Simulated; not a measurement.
# SiGe: the cost of one run

Method: DFT PBE, scalar-relativistic, plane waves, PAW.

### 1 Starting point

It takes space group P6_3mc (No. 186, hexagonal). Conventional cell: a = 3.904 Å, b = 3.904 Å, c = 6.451 Å, α = 90.00°, β = 90.00°, γ = 120.00°. Si (site symmetry 3m) is surrounded by 4 Ge at 2.40 to 2.41 Å. Around Ge (site symmetry 3m) lie 4 Si at 2.40 to 2.41 Å.

As a file:

```cif
data_structure
_symmetry_space_group_name_H-M 'P 1'
_symmetry_Int_Tables_number 1
_cell_length_a 9.3460
_cell_length_b 9.3460
_cell_length_c 13.3722
_cell_angle_alpha 109.449
_cell_angle_beta 109.449
_cell_angle_gamma 92.705
_cell_volume 1021.98
loop_
_atom_site_label
_atom_site_type_symbol
_atom_site_fract_x
_atom_site_fract_y
_atom_site_fract_z
_atom_site_occupancy
Si1 Si 0.60397 0.27064 0.00000 1
Si2 Si 0.10397 0.77064 0.00000 1
Si3 Si 0.93730 0.10397 0.16667 1
Si4 Si 0.43730 0.60397 0.16667 1
Si5 Si 0.27064 0.93730 0.33333 1
Si6 Si 0.77064 0.43730 0.33333 1
Si7 Si 0.60397 0.77064 0.50000 1
Si8 Si 0.10397 0.27064 0.50000 1
Si9 Si 0.93730 0.60397 0.66667 1
Si10 Si 0.43730 0.10397 0.66667 1
Si11 Si 0.27064 0.43730 0.83333 1
Si12 Si 0.77064 0.93730 0.83333 1
Si13 Si 0.02064 0.35397 0.00000 1
Si14 Si 0.52064 0.85397 0.00000 1
Si15 Si 0.35397 0.18730 0.16667 1
Si16 Si 0.85397 0.68730 0.16667 1
Si17 Si 0.68730 0.02064 0.33333 1
Si18 Si 0.18730 0.52064 0.33333 1
Si19 Si 0.02064 0.85397 0.50000 1
Si20 Si 0.52064 0.35397 0.50000 1
Si21 Si 0.35397 0.68730 0.66667 1
Si22 Si 0.85397 0.18730 0.66667 1
Si23 Si 0.68730 0.52064 0.83333 1
Si24 Si 0.18730 0.02064 0.83333 1
Ge1 Ge 0.41686 0.08353 0.00000 1
Ge2 Ge 0.91686 0.58353 0.00000 1
Ge3 Ge 0.75020 0.91686 0.16667 1
Ge4 Ge 0.25020 0.41686 0.16667 1
Ge5 Ge 0.08353 0.75020 0.33333 1
Ge6 Ge 0.58353 0.25020 0.33333 1
Ge7 Ge 0.41686 0.58353 0.50000 1
Ge8 Ge 0.91686 0.08353 0.50000 1
Ge9 Ge 0.75020 0.41686 0.66667 1
Ge10 Ge 0.25020 0.91686 0.66667 1
Ge11 Ge 0.08353 0.25020 0.83333 1
Ge12 Ge 0.58353 0.75020 0.83333 1
Ge13 Ge 0.83353 0.16686 0.00000 1
Ge14 Ge 0.33353 0.66686 0.00000 1
Ge15 Ge 0.16686 0.00020 0.16667 1
Ge16 Ge 0.66686 0.50020 0.16667 1
Ge17 Ge 0.50020 0.83353 0.33333 1
Ge18 Ge 0.00020 0.33353 0.33333 1
Ge19 Ge 0.83353 0.66686 0.50000 1
Ge20 Ge 0.33353 0.16686 0.50000 1
Ge21 Ge 0.16686 0.50020 0.66667 1
Ge22 Ge 0.66686 0.00020 0.66667 1
Ge23 Ge 0.50020 0.33353 0.83333 1
Ge24 Ge 0.00020 0.83353 0.83333 1
```

The runs take a perfect supercell of 48 atoms; the defect goes to fractional position (0.417, 0.084, 0.000).

### 2 The perfect supercell

input.yaml reads:

```yaml
crystal:
  lattice:
    - [-5.856677, 3.381354, 6.450783]
    - [5.856677, -3.381354, 6.450783]
    - [5.856677, 10.144062, -6.450783]
  atoms:
    - { symbol: Si, position: [0.60397, 0.270637, 0.0] }
    - { symbol: Si, position: [0.10397, 0.770637, 0.0] }
    - { symbol: Si, position: [0.937303, 0.10397, 0.166667] }
    - { symbol: Si, position: [0.437303, 0.60397, 0.166667] }
    - { symbol: Si, position: [0.270637, 0.937304, 0.333333] }
    - { symbol: Si, position: [0.770637, 0.437304, 0.333333] }
    - { symbol: Si, position: [0.60397, 0.770637, 0.5] }
    - { symbol: Si, position: [0.10397, 0.270637, 0.5] }
    - { symbol: Si, position: [0.937303, 0.60397, 0.666667] }
    - { symbol: Si, position: [0.437303, 0.10397, 0.666667] }
    - { symbol: Si, position: [0.270637, 0.437304, 0.833333] }
    - { symbol: Si, position: [0.770637, 0.937304, 0.833333] }
    - { symbol: Si, position: [0.020637, 0.35397, 0.0] }
    - { symbol: Si, position: [0.520637, 0.85397, 0.0] }
    - { symbol: Si, position: [0.35397, 0.187303, 0.166667] }
    - { symbol: Si, position: [0.85397, 0.687303, 0.166667] }
    - { symbol: Si, position: [0.687304, 0.020637, 0.333333] }
    - { symbol: Si, position: [0.187304, 0.520637, 0.333333] }
    - { symbol: Si, position: [0.020637, 0.85397, 0.5] }
    - { symbol: Si, position: [0.520637, 0.35397, 0.5] }
    - { symbol: Si, position: [0.35397, 0.687303, 0.666667] }
    - { symbol: Si, position: [0.85397, 0.187303, 0.666667] }
    - { symbol: Si, position: [0.687304, 0.520637, 0.833333] }
    - { symbol: Si, position: [0.187304, 0.020637, 0.833333] }
    - { symbol: Ge, position: [0.416863, 0.083529, 0.0] }
    - { symbol: Ge, position: [0.916863, 0.583529, 0.0] }
    - { symbol: Ge, position: [0.750196, 0.916862, 0.166667] }
    - { symbol: Ge, position: [0.250196, 0.416862, 0.166667] }
    - { symbol: Ge, position: [0.08353, 0.750196, 0.333333] }
    - { symbol: Ge, position: [0.58353, 0.250196, 0.333333] }
    - { symbol: Ge, position: [0.416863, 0.583529, 0.5] }
    - { symbol: Ge, position: [0.916863, 0.083529, 0.5] }
    - { symbol: Ge, position: [0.750196, 0.416862, 0.666667] }
    - { symbol: Ge, position: [0.250196, 0.916862, 0.666667] }
    - { symbol: Ge, position: [0.08353, 0.250196, 0.833333] }
    - { symbol: Ge, position: [0.58353, 0.750196, 0.833333] }
    - { symbol: Ge, position: [0.833529, 0.166863, 0.0] }
    - { symbol: Ge, position: [0.333529, 0.666863, 0.0] }
    - { symbol: Ge, position: [0.166862, 0.000196, 0.166667] }
    - { symbol: Ge, position: [0.666862, 0.500196, 0.166667] }
    - { symbol: Ge, position: [0.500196, 0.83353, 0.333333] }
    - { symbol: Ge, position: [0.000196, 0.33353, 0.333333] }
    - { symbol: Ge, position: [0.833529, 0.666863, 0.5] }
    - { symbol: Ge, position: [0.333529, 0.166863, 0.5] }
    - { symbol: Ge, position: [0.166862, 0.500196, 0.666667] }
    - { symbol: Ge, position: [0.666862, 0.000196, 0.666667] }
    - { symbol: Ge, position: [0.500196, 0.33353, 0.833333] }
    - { symbol: Ge, position: [0.000196, 0.83353, 0.833333] }
basis:
  ecutwfc: 420
  fft_grid_basis: typed
kpoints:
  mp_grid: { grid: [2, 2, 2] }
hamiltonian:
  xc: pbe
  pseudopotentials: { kind: paw }
scf:
  occupations: { method: gaussian, width: 0.05 }
output:
  forces: true
  stress: false
  eigenvalues: true
  bader: false
  write_density: true
  volumetric_format: npy
```

Command:

```console
> dft run input.yaml --threads 8 --pin off --max-ram 16384MiB --backend cpu --events-out ev --progress --plain --runs-dir out
```

**Question.** How long does this run take on 8 threads of Intel Xeon Platinum 8375C at 2.90GHz (Ice Lake), shared host, and how much memory does it need?

About 12 s, with a peak of 6.1 GiB.
